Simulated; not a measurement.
# YH3O3: further runs on the relaxed cell, part 3 of 4

This session takes YH3O3 and sets out to locate the band edges and the effective masses, compute the optical spectrum and repeat the electronic structure at other levels of theory.

DFT PBE, scalar-relativistic, plane waves, PAW. Earlier steps stand in the parts before. Steps at another level of theory say so in their titles or inputs.

## (5) Level of theory: r2SCAN

Contents of input.yaml:

```yaml
crystal:
  lattice:
    - [6.3704456971, 0.0, 0.0]
    - [-3.1852228485, 5.5169678071, 0.0]
    - [0.0, 0.0, 3.5387502627]
  atoms:
    - { symbol: "Y", position: [0.3333333333, 0.6666666667, 0.25] }
    - { symbol: "Y", position: [0.6666666667, 0.3333333333, 0.75] }
    - { symbol: H, position: [0.2803829542, 0.1399367939, 0.25] }
    - { symbol: H, position: [0.1404461602, 0.2803829542, 0.75] }
    - { symbol: H, position: [0.8600632061, 0.1404461602, 0.25] }
    - { symbol: H, position: [0.7196170458, 0.8600632061, 0.75] }
    - { symbol: H, position: [0.8595538398, 0.7196170458, 0.25] }
    - { symbol: H, position: [0.1399367939, 0.8595538398, 0.75] }
    - { symbol: O, position: [0.3984067104, 0.3120217424, 0.25] }
    - { symbol: O, position: [0.0863849681, 0.3984067104, 0.75] }
    - { symbol: O, position: [0.6879782576, 0.0863849681, 0.25] }
    - { symbol: O, position: [0.6015932896, 0.6879782576, 0.75] }
    - { symbol: O, position: [0.9136150319, 0.6015932896, 0.25] }
    - { symbol: O, position: [0.3120217424, 0.9136150319, 0.75] }
basis:
  ecutwfc: 500
kpoints:
  mp_grid: { grid: [6, 6, 6] }
  band_path:
    path:
      - [[0.0, 0.0, 0.0], [0.5, 0.0, 0.0], [0.33333333, 0.33333333, 0.0], [0.0, 0.0, 0.0], [0.0, 0.0, 0.5], [0.5, 0.0, 0.5], [0.33333333, 0.33333333, 0.5], [0.0, 0.0, 0.5]]
      - [[0.5, 0.0, 0.5], [0.5, 0.0, 0.0]]
      - [[0.33333333, 0.33333333, 0.5], [0.33333333, 0.33333333, 0.0]]
    npoints: 10
hamiltonian:
  xc: r2scan
scf:
  occupations: { method: gaussian, width: 0.02 }
  n_extra_bands: 35
output:
  forces: true
  stress: true
  eigenvalues: true
  populations: true
  dos: { projected: true, de: 0.02, nscf_kmesh: { grid: [9, 9, 9] } }
  bader: false
  write_density: true
  write_potential: true
  elf: true
  volumetric_format: npy
```

Run with:

```bash
dft run input.yaml --threads 4 --pin off --max-ram 10240MiB --backend cpu --events-out ev --progress --plain --runs-dir out
```

Output:

```text
Warning: RAYON_NUM_THREADS=4 ignored (pool sized by the plan → 4); use --threads N
scf.n_extra_bands = 35 over 32 filled bands (N_el = 64.0): the run solves 67 bands
Engine: dft, x86_64-unknown-linux-gnu
Pseudopotentials: kind: paw
Pseudopotential: Y, paw, valence charge 11, recommended cutoff 500 eV (meta_gga), Y.paw
Pseudopotential: H, paw, valence charge 1, recommended cutoff 500 eV (meta_gga), H.paw
Pseudopotential: O, paw, valence charge 6, recommended cutoff 500 eV (meta_gga), O.paw
Functional definition: r2SCAN
  parameter k0 = 0.174
  parameter k1 = 0.065
  parameter a1 = 4.9479
  exchange = r2scan_x(k0 = k0, k1 = k1, a1 = a1)
  correlation = r2scan_c
Crystal: 14 atoms, lattice volume = 124.371 Å³
Basis set: ecut = 500 eV, 3211 PW (Γ), exchange–correlation on 192×192×108 points (64 copies of the dense FFT grid, shifted against one another)
Bands: 67, of which v1, the nominal top of the filled ones, is band 32 counted from 1 (31 counted from 0)
Symmetry: 12 space group operations
Space group: P63/m (ITA 176), of the structure as read, at distance tolerance 5.0e-5 Å
k-points: 32 of 216
Non-local potential: Y, projectors of the file, l = 0: 3, l = 1: 2, l = 2: 2, l = 3: 1
Non-local potential: H, projectors of the file, l = 0: 2, l = 1: 1
Non-local potential: O, projectors of the file, l = 0: 2, l = 1: 2, l = 2: 1
PAW form: soft (Blöchl's): semilocal exchange-correlation on the pseudo side does not see the compensation charge
PAW frozen core: Y, regenerated for the run's functional (the file was generated under x = pbe(κ = 0.804, μ = 0.2195149727645171), c = pbe(β = 0.06672455060314922))
PAW frozen core: O, regenerated for the run's functional (the file was generated under x = pbe(κ = 0.804, μ = 0.2195149727645171), c = pbe(β = 0.06672455060314922))
PAW one-centre angular grid: Y, 590 points (default); XC on 160 Gauss nodes
PAW one-centre angular grid: H, 302 points (default); XC on 160 Gauss nodes
PAW one-centre angular grid: O, 302 points (default); XC on 160 Gauss nodes
Initial density: superposition of atomic densities (neutral atoms: chi_scale 0, normalization atom), corrected by the library's trained network
Initial wavefunctions: pseudopotential atomic-orbital guess
Functional: x = r2scan, c = r2scan; τ floored in thin density (d = 2e-4 eV/Å³)
SCF iter   1: F=—  HF=-11240.545639 eV  |F-HF|=—  |Δ(HF+E_count)|=         —  Δρ=8.10e-3  dr2=9.36e-2  dr2_τ=6.73e-1  ethr=1.77e-3  ⟨swp⟩=6.0  Hψ=10119  notcnv=0  defer=234
preconditioner: auto → Resta (q_TF=auto, 2.442 Å⁻¹)  ε∞=2.2  [insulator: Δε(μ)=4.390 eV  Ē_g=23.278 eV  σ=0.020 eV  W_gap=1.00  n_scr=32 (ndim 8)  ℏωp=25.8 eV  f_vac=0.047  D(μ)=0.00/eV (n_scr^D=0)  ε∞_Penn≈2.2]
SCF iter   2: F=—  HF=-11240.494788 eV  |F-HF|=—  |Δ(HF+E_count)|=   5.09e-2  Δρ=4.50e-3  dr2=1.13e-2  dr2_τ=3.19e-3  ethr=1.46e-4  ⟨swp⟩=2.0  Hψ=3456  notcnv=0  defer=928
SCF iter   3: F=—  HF=-11240.487796 eV  |F-HF|=—  |Δ(HF+E_count)|=   6.99e-3  Δρ=1.58e-3  dr2=1.85e-3  dr2_τ=2.43e-4  ethr=1.76e-5  ⟨swp⟩=3.0  Hψ=2439  notcnv=0  defer=928
SCF iter   4: F=—  HF=-11240.488768 eV  |F-HF|=—  |Δ(HF+E_count)|=   9.73e-4  Δρ=2.76e-4  dr2=4.22e-5  dr2_τ=9.43e-6  ethr=2.89e-6  ⟨swp⟩=2.1  Hψ=2261  notcnv=0  defer=928
SCF iter   5: F=—  HF=-11240.488786 eV  |F-HF|=—  |Δ(HF+E_count)|=   1.78e-5  Δρ=5.92e-5  dr2=3.90e-6  dr2_τ=2.81e-7  ethr=6.59e-8  ⟨swp⟩=2.1  Hψ=2236  notcnv=0  defer=928
SCF iter   6: F=-11240.488786 eV  HF=-11240.488786 eV  |F-HF|=7.72e-8  |Δ(HF+E_count)|=   1.52e-7  Δρ=1.12e-5  dr2=6.44e-8  dr2_τ=1.92e-8  ethr=1.56e-10  ⟨swp⟩=15.7  Hψ=18257  notcnv=0
SCF 1 converged in 6 iterations: F = -11240.488786 eV  dr2 = 6.44e-8
NSCF: frozen V_eff on 93 k-points
NSCF: frozen V_eff on 75 k-points
SCF converged after 6 iterations
Free energy (F): -11240.488786 eV
Harris-Foulkes:  -11240.488786 eV  (|F-HF|=7.72e-8)
Internal energy: -11240.488786 eV  (E = F + TS)
E sigma→0 (E₀):  -11240.488786 eV
Fermi energy:    7.401869 eV
--- Per-component energies (eV) ---
  E_band       = -400.421617
  E_kinetic    = 1754.618303
  E_local      = -3750.366375  (includes V_loc(G=0)·N_el)
  E_nonlocal   = 393.193266
  E_hartree    = 1310.218472
  E_xc         = -834.706149
  E_vxc        = -1162.518925  (∫ρ·V_xc dr)
  E_paw        = -6647.828061  (= ΣΔE_a)
  E_vpaw       = -326.861102  (= ΣTr[D̂ρ^β])
  E_aug_tail   = 0.003374  (compensation charges beyond the density's cutoff)
  E_vtau       = 71.076652  (kinetic-family band-sum trace: ∫τ·v_τ [+ j·A + Jᵃ·Aᵃ] dr)
  E_ewald      = -3465.122065
  E_core_change = -0.499552  (= ΣΔE_core)
  E_smearing   = -0.000000  (= −TS)
  E_closure    = 0.000000  (closes the sum)
  Σ components = -11240.488786   (vs F -11240.488786, Δ=0.00e0)
--- Forces (eV/Å), atoms counted from 1 ---
  atom   1  Y      0.00000000    -0.00000000     0.00000000
  atom   2  Y     -0.00000000     0.00000000    -0.00000000
  atom   3  H      0.07414625     0.39628006     0.00000000
  atom   4  H     -0.30611548     0.26235257     0.00000000
  atom   5  H     -0.38026173    -0.13392749    -0.00000000
  atom   6  H     -0.07414625    -0.39628006    -0.00000000
  atom   7  H      0.30611548    -0.26235257    -0.00000000
  atom   8  H      0.38026173     0.13392749     0.00000000
  atom   9  O     -0.03761091    -0.34477542    -0.00000000
  atom  10  O      0.27977882    -0.20495971     0.00000000
  atom  11  O      0.31738972     0.13981571     0.00000000
  atom  12  O      0.03761091     0.34477542     0.00000000
  atom  13  O     -0.27977882     0.20495971    -0.00000000
  atom  14  O     -0.31738972    -0.13981571    -0.00000000
  max |Σ_I F_I| component: 5.55e-17 eV/Å
--- Stress (GPa, compression-positive) ---
       -3.997586      -0.000005       0.000000
        0.000005      -3.997586       0.000000
        0.000000       0.000000      -2.353959
  P = ⅓ Tr σ = -3.4497 GPa (-34.497 kbar)
--- Band table (eV; the first three rows and the last of 32) ---
  k-point 0: bands = ["-35.9592", "-35.9393", "-15.8853", "-15.8853", "-15.5346", "-15.5346", "-15.1066", "-15.0579", "-14.2164", "-13.1072", "-13.1072", "-13.0378", "-12.5890", "-12.5890", "-0.9327", "-0.4751", "-0.4751", "0.5655", "0.5655", "0.8710", "2.0278", "3.0148", "3.2722", "3.3317", "3.3317", "3.7551", "3.7551", "3.9299", "3.9299", "4.4994", "4.4994", "5.2193", "9.5845", "11.3352", "11.9150", "11.9150", "12.4906", "12.4906", "13.0821", "14.0651", "14.0651", "14.3868", "14.3868", "15.4886", "15.4886", "16.0214", "16.1199", "17.7634", "17.7634", "19.9806", "20.0291", "21.0979", "21.0979", "21.4722", "21.4722", "22.9514", "24.1250", "24.1250", "24.1468", "24.4967", "24.4967", "24.6796", "24.8699", "24.8699", "25.4536", "25.4536", "26.0482"]
  k-point 1: bands = ["-35.9498", "-35.9325", "-15.7944", "-15.7944", "-15.4773", "-15.4707", "-15.4707", "-15.4065", "-13.7627", "-13.1717", "-13.1717", "-12.8368", "-12.7064", "-12.7064", "-0.7327", "-0.4261", "-0.4261", "0.3442", "0.3442", "0.8262", "2.1248", "3.1192", "3.2703", "3.4193", "3.4193", "3.4887", "3.4887", "4.0648", "4.0648", "4.4912", "4.4912", "4.7183", "10.0961", "11.5909", "11.9497", "11.9497", "12.7289", "12.7289", "13.2608", "14.0746", "14.0746", "14.1901", "14.1901", "15.9029", "15.9715", "15.9715", "16.5787", "17.7958", "17.7958", "18.6918", "20.5923", "20.5923", "20.8898", "21.3910", "21.3910", "22.5483", "23.6092", "23.6092", "24.3633", "24.4826", "24.4826", "25.6173", "25.7326", "26.0729", "26.2728", "26.2921", "26.2921"]
  k-point 2: bands = ["-35.9298", "-35.9199", "-15.9553", "-15.8860", "-15.5706", "-15.5706", "-15.3524", "-15.3524", "-13.2860", "-13.2860", "-13.1494", "-12.9900", "-12.9900", "-12.6225", "-0.3194", "-0.3194", "-0.2517", "-0.0007", "-0.0007", "0.6458", "2.2908", "3.1310", "3.2476", "3.2476", "3.3887", "3.3887", "3.4699", "3.9769", "4.1346", "4.1346", "4.4336", "4.4336", "11.0885", "12.0645", "12.2319", "12.2319", "13.1600", "13.1600", "13.7406", "14.0217", "14.0217", "14.1998", "14.1998", "14.9625", "16.4948", "16.4948", "17.3725", "17.3725", "17.8405", "19.2090", "20.5590", "20.5590", "20.9458", "21.2576", "21.2921", "21.2921", "23.2567", "23.8357", "23.8357", "23.9293", "24.9079", "24.9079", "25.6320", "25.9599", "26.4781", "26.4781", "26.6938"]
  k-point 31: bands = ["-35.9167", "-35.9167", "-16.1680", "-16.1680", "-15.3849", "-15.3849", "-15.2665", "-15.2665", "-13.3698", "-13.3698", "-13.2642", "-13.2642", "-12.5880", "-12.5880", "-0.4496", "-0.4496", "-0.3914", "-0.3914", "0.5136", "0.5136", "2.7672", "2.7672", "2.7839", "2.7839", "3.5701", "3.5701", "3.9256", "3.9256", "4.0807", "4.0807", "4.5298", "4.5298", "11.9166", "11.9166", "13.3806", "13.3806", "13.4673", "13.4673", "13.5902", "13.5902", "14.1316", "14.1316", "14.5809", "14.5809", "15.4962", "15.4962", "16.4478", "16.4478", "20.1397", "20.1397", "20.6696", "20.6696", "20.7876", "20.7876", "22.0667", "22.0667", "23.1448", "23.1448", "23.6070", "23.6070", "23.7560", "23.7560", "23.8663", "23.8663", "25.9353", "25.9353", "28.0545"]
--- Löwdin populations: 14 sites ---
  site symbol       q [e]
     0      Y      9.6757
     1      Y      9.6757
     2      H      0.6450
     3      H      0.6450
     4      H      0.6450
     5      H      0.6450
     6      H      0.6450
     7      H      0.6450
     8      O      6.7329
     9      O      6.7329
    10      O      6.7329
    11      O      6.7329
    12      O      6.7329
    13      O      6.7329
  spilling = 0.005956 (of n_electrons = 64.000000)
```

It took 23 s on 4 threads of Intel Xeon 6975P-C (Granite Rapids), shared host; peak memory 1.1 GiB.

Site by site:

```tsv
atom	Löwdin electrons
Y1	9.68
Y2	9.68
H3	0.65
H4	0.65
H5	0.65
H6	0.65
H7	0.65
H8	0.65
O9	6.73
O10	6.73
O11	6.73
O12	6.73
O13	6.73
O14	6.73
```

The Löwdin counts miss 0.38 of the 64 electrons, which the atomic orbitals do not span, so they are no charges.

From bands.tsv, the levels nearest the gap at the path's corners, in eV from the valence-band top:

```tsv
point	band 29	band 30	band 31	band 32	band 33	band 34	band 35	band 36
Γ	-1.29	-0.72	-0.72	0.00	4.37	6.12	6.70	6.70
M	-1.12	-0.71	-0.67	-0.44	5.20	6.64	6.85	6.92
K	-0.96	-0.69	-0.59	-0.59	5.26	6.81	6.81	7.32
Γ	-1.29	-0.72	-0.72	0.00	4.37	6.12	6.70	6.70
A	-0.95	-0.95	-0.95	-0.95	6.72	6.72	7.62	7.62
L	-1.15	-1.15	-0.67	-0.67	6.67	6.67	8.02	8.02
H	-1.14	-1.14	-0.69	-0.69	6.70	6.70	8.16	8.16
A	-0.95	-0.95	-0.95	-0.95	6.72	6.72	7.62	7.62
L	-1.15	-1.15	-0.67	-0.67	6.67	6.67	8.02	8.02
M	-1.12	-0.71	-0.67	-0.44	5.20	6.64	6.85	6.92
H	-1.14	-1.14	-0.69	-0.69	6.70	6.70	8.16	8.16
K	-0.96	-0.69	-0.59	-0.59	5.26	6.81	6.81	7.32
```

Highest filled and lowest empty level along the path:

```
distance (1/Å)  highest filled (eV)  lowest empty (eV)
          0.00                 0.00               4.37
          0.23                -0.09               4.65
          0.46                -0.34               5.12
          0.64                -0.45               5.21
          0.77                -0.50               5.24
          0.90                -0.59               5.26
          1.16                -0.26               5.02
          1.42                -0.03               4.47
          1.73                -0.20               4.57
          2.09                -0.76               5.67
          2.44                -0.95               6.72
          2.67                -0.87               6.69
          2.90                -0.70               6.67
          3.08                -0.68               6.67
          3.21                -0.69               6.69
          3.34                -0.69               6.70
          3.60                -0.75               6.68
          3.87                -0.92               6.70
          4.09                -0.64               6.37
          4.44                -0.34               5.51
          4.80                -0.42               5.21
          5.06                -0.59               6.10
          5.42                -0.46               5.43
          5.77                -0.59               5.26
```

States per cell in windows of 1 eV, from dos.tsv and pdos.tsv (zero at the valence-band top):

```csv
from,to,total,Y 4d,H 1s,O 2p
-6,-5,7.07,0.46,1.04,4.89
-5,-4,4.73,0.20,0.72,3.33
-4,-3,0.16,0.01,0.00,0.14
-3,-2,7.26,0.57,0.06,6.23
-2,-1,10.93,0.81,0.07,9.78
-1,0,5.64,0.16,0.01,5.35
0,1,0.00,0.00,0.00,0.00
1,2,0.00,0.00,0.00,0.00
2,3,0.00,0.00,0.00,0.00
3,4,0.00,0.00,0.00,0.00
4,5,0.20,0.00,0.08,0.03
5,6,1.28,0.12,0.55,0.25
6,7,2.83,1.79,0.37,0.20
7,8,6.81,5.01,0.53,0.45
8,9,8.10,6.25,0.33,0.87
9,10,5.33,2.99,0.75,0.84
```

A further 28 or so states lie below the table's range.

Density in a lattice plane of the grid's cell (edges 6.37 and 6.37 Å, at 0.250 of the third edge), which holds Y and H and O.

Values in e/Å³, 12 rows by 12 columns:
```
0.03 0.03 0.03 0.04 0.05 0.09 0.22 0.45 0.31 0.09 0.03 0.02
0.13 0.08 0.05 0.08 0.40 0.76 0.39 0.12 0.05 0.03 0.06 0.15
0.67 0.29 0.13 0.73 2.99 3.00 0.73 0.08 0.04 0.06 0.58 1.09
2.99 0.46 0.44 3.00 3.30 2.93 0.35 0.05 0.05 0.20 1.67 4.14
1.75 0.24 0.76 2.99 2.94 0.83 0.09 0.05 0.06 0.36 3.37 6.79
0.22 0.09 0.35 0.73 0.39 0.21 0.22 0.12 0.10 0.47 1.98 1.32
0.05 0.05 0.08 0.13 0.49 1.80 1.32 0.28 0.11 0.23 0.29 0.13
0.04 0.04 0.06 0.29 3.15 6.85 1.98 0.24 0.09 0.11 0.10 0.06
0.07 0.03 0.09 0.67 4.05 3.33 0.47 0.11 0.23 0.47 0.35 0.20
0.05 0.03 0.14 1.08 1.62 0.40 0.10 0.30 2.19 3.33 1.67 0.55
0.02 0.03 0.15 0.57 0.23 0.06 0.11 1.42 6.81 4.05 1.13 0.16
0.01 0.02 0.05 0.06 0.04 0.05 0.22 1.75 2.99 0.67 0.13 0.03
```
Columns run along the first of these edges and rows up along the second, over one cell in 12 and 12 even steps from the bottom left corner. Atoms in the plane (fractional): Y at (0.33, 0.67), H at (0.28, 0.14), H at (0.86, 0.14), H at (0.86, 0.72), O at (0.40, 0.31), O at (0.69, 0.09), O at (0.91, 0.60).

ELF in the same plane.

Ten even steps from ' ' (0.01) to '@' (0.98):
```
                        ::**%%%%%%**==::        
                          ::++**==::          ..
--....          ..--==--..    ..          --++==
++==--..    ..==##%%%%##++..          ..++%%%%##
**##**--  ..##%%%%%%%%%%##::          ++@@@@@@##
%%%%##::..**%%##++**%%%%++..        --%%@@@@%%##
%%%%++  --%%%%**==##%%##::        ..++%%%%##++**
%%##::  **%%%%##%%%%##--          ..==####==--**
##==  ..**%%%%%%%%**::            ::++####****##
--      --**##++::  ..----::..    --##%%%%%%##**
          ......::++######**--    ::**####**==::
            ..==%%%%%%%%%%##==..  ..::--::..    
          ..++%%%%##++##%%%%==                  
          --**%%**--==##%%**::    ..::::......  
        ..==**##**++##%%##--  ..==**##**++++==::
..      ::++%%@@%%##**++::  ::**%%%%%%##%%@@%%**
      ..==%%@@@@@@**--..  ..**%%%%##**%%@@@@@@**
      ::**@@@@@@**::      ==##%%++--**%%@@@@%%--
      ::++####==..      ::**%%##++++##%%##**--  
        ....            --##%%%%%%%%**++==..    
```
Columns run along the first of these edges and rows up along the second, over one cell in 24 and 20 even steps from the bottom left corner. Atoms in the plane (fractional): Y at (0.33, 0.67), H at (0.28, 0.14), H at (0.86, 0.14), H at (0.86, 0.72), O at (0.40, 0.31), O at (0.69, 0.09), O at (0.91, 0.60).

Both are smooth fields of the valence electrons: close to the nuclei they are not physical.

The highest ELF values outside the cores: 0.98 at H; 0.88 beside O, off the lines to its neighbours, 0.7 Å from O.

(Continued in part 4 of 4.)
